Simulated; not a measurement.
RuRh:

```
Rh Ru
1.0
     2.70942    0.00000    0.00000
    -1.35471    2.34642    0.00000
     0.00000    0.00000    4.29837
Rh Ru
1 1
Direct
  0.66667 0.33333 0.00000
  0.00000 0.00000 0.50000
```

The cell comes from a database or a generator and needn't be the stable form of this composition.

- Program: an electronic-structure code
- Task: relaxation of cell and atoms
- Functional: HSE03
- Potentials or basis: built-in PAW
- Cutoff: 420 eV (not typed: the program's choice for these potentials)
- k mesh: 6 × 6 × 3
- Occupations: fermi-dirac, width 0.05 eV
- Spin: no spin polarisation

At the start: volume 13.66 Å³/atom.

Q: How do energy, volume and symmetry change on relaxing?

A: It ends after 5 steps and the volume is 13.38 Å³/atom (-2.0 %); space group P-6m2 (No. 187, to 0.05 Å).

Step by step:
| step | energy change (eV) | largest force (eV/Å) | volume (Å³) |
| --- | --- | --- | --- |
| 1 | 0.0000 | 0.0000 | 27.33 |
| 2 | -0.0126 | 0.0000 | 26.84 |
| 3 | -0.0129 | 0.0000 | 26.76 |
| 4 | -0.0129 | 0.0000 | 26.77 |
| 5 | -0.0126 | 0.0000 | 26.77 |

Final structure:
```
Rh Ru
1.0
     2.69705    0.00000    0.00000
    -1.34853    2.33572    0.00000
     0.00000    0.00000    4.24942
Rh Ru
1 1
Cartesian
  1.3485 0.7786 0.0000
  0.0000 0.0000 2.1247
```

Caveat: the k mesh is coarse (spacing up to 0.49 Å⁻¹), so the values aren't converged, least of all with exact exchange; the plane-wave basis is chosen anew once the cell has moved, so the energies of steps on either side of that aren't comparable; the PAW data sets come from PBE, with cores solved anew for the run's functional, which leaves a small shift of forces and pressure.

Time and hardware: the HSE03 cell relaxation behind this (2 atoms in its input) needed 54 s on one NVIDIA H100 GPU, with 2 threads of AMD EPYC 7R13 (Zen 3). The host was shared, so the time is rough. The program was a development build.
